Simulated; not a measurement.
The system is ZrB.

```xyz
2
Lattice="0.0000 2.3250 2.3250 2.3250 0.0000 2.3250 2.3250 2.3250 0.0000" Properties=species:S:1:pos:R:3 pbc="T T T"
Zr    0.0000    0.0000    0.0000
B     2.3250    2.3250    2.3250
```

```yaml
Program: an electronic-structure code
Task: relaxation of cell and atoms
Functional: PBE0
Potentials_or_basis: built-in PAW
Cutoff: "420 eV (not typed: the program's choice for these potentials)"
k_mesh: 5 × 5 × 5
Occupations: fermi-dirac, width 0.05 eV
Spin: no spin polarisation
```

At the start: volume 12.57 Å³/atom.

Task: Where does the relaxation end?

Result: It ends after 7 steps and the volume is 14.63 Å³/atom (+16.4 %); space group Fm-3m (No. 225, to 0.05 Å).

Step by step:
| step | energy change (eV) | largest force (eV/Å) | volume (Å³) |
| --- | --- | --- | --- |
| 1 | 0.0000 | 0.0000 | 25.14 |
| 2 | -0.3904 | 0.0000 | 28.99 |
| 3 | -0.3913 | 0.0000 | 29.19 |
| 4 | -0.3913 | 0.0000 | 29.23 |
| 5 | -0.3951 | 0.0000 | 29.23 |
| 6 | -0.3951 | 0.0000 | 29.26 |
| 7 | -0.3951 | 0.0000 | 29.26 |

Final structure:
```
CELL_PARAMETERS angstrom
0.00000 2.44565 2.44565
2.44565 0.00000 2.44565
2.44565 2.44565 0.00000
ATOMIC_POSITIONS crystal
Zr 0.00000 0.00000 0.00000
B 0.50000 0.50000 0.50000
```

Caveat: the k mesh is coarse (spacing up to 0.47 Å⁻¹), so the values aren't converged, least of all with exact exchange; the volume moved by over 15 %; the plane-wave basis is chosen anew once the cell has moved, so the energies of steps on either side of that aren't comparable; the volume moved by +16 % from the deposited cell, more than functionals usually miss; the PAW data sets come from PBE, with cores solved anew for the run's functional, which leaves a small shift of forces and pressure.

The PBE0 cell relaxation behind this (2 atoms in its input) took 60 s on one NVIDIA H100 GPU, with 2 threads of AMD EPYC 7R13 (Zen 3). The host was shared, so the time is rough. The program was a development build.
